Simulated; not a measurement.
Input of a run:

Contents of input.yaml:

```yaml
crystal:
  lattice:
    - [3.8153280244, 0.0, 0.0]
    - [-1.9076640122, 3.3041709929, 0.0]
    - [0.0, 0.0, 6.357769]
  atoms:
    - { symbol: Tb, position: [0.3333333333, 0.6666666667, 0.0] }
    - { symbol: Sr, position: [0.6666666667, 0.3333333333, 0.5] }
hamiltonian:
  xc: pbe
  pseudopotentials: { kind: paw }
kpoints:
  mp_grid: { grid: [8, 8, 4] }
scf:
  occupations: { method: fermi_dirac, width: 0.05 }
output:
  forces: true
  stress: true
  eigenvalues: true
  write_density: true
  write_potential: true
  elf: true
  volumetric_format: npy
```

Potentials or basis: built-in PAW.

Command:

```sh
$ dft run input.yaml --threads 2 --pin off --max-ram 5632MiB --backend cpu --events-out ev --progress --plain --runs-dir out
```

Q: Predict the pressure.

A: 1.6 GPa.

Q: Estimate the band gap on the k mesh.

A: None (metal or under the smearing width).

Stress tensor (GPa, compression positive):
```
1.53 0.00 0.00
0.00 1.53 0.00
0.00 0.00 1.65
```

Caveat: without U or exact exchange the f levels are misplaced, which can close gaps and shift moments and volumes. The run has no spin-orbit coupling, so splittings on Tb are missing.

Time and hardware: the PBE single point behind this (2 atoms in its input) took 5 s of wall time on 2 threads of Arm Neoverse V1, with a peak memory of 0.39 GiB. The host was shared, and the program was a development build.
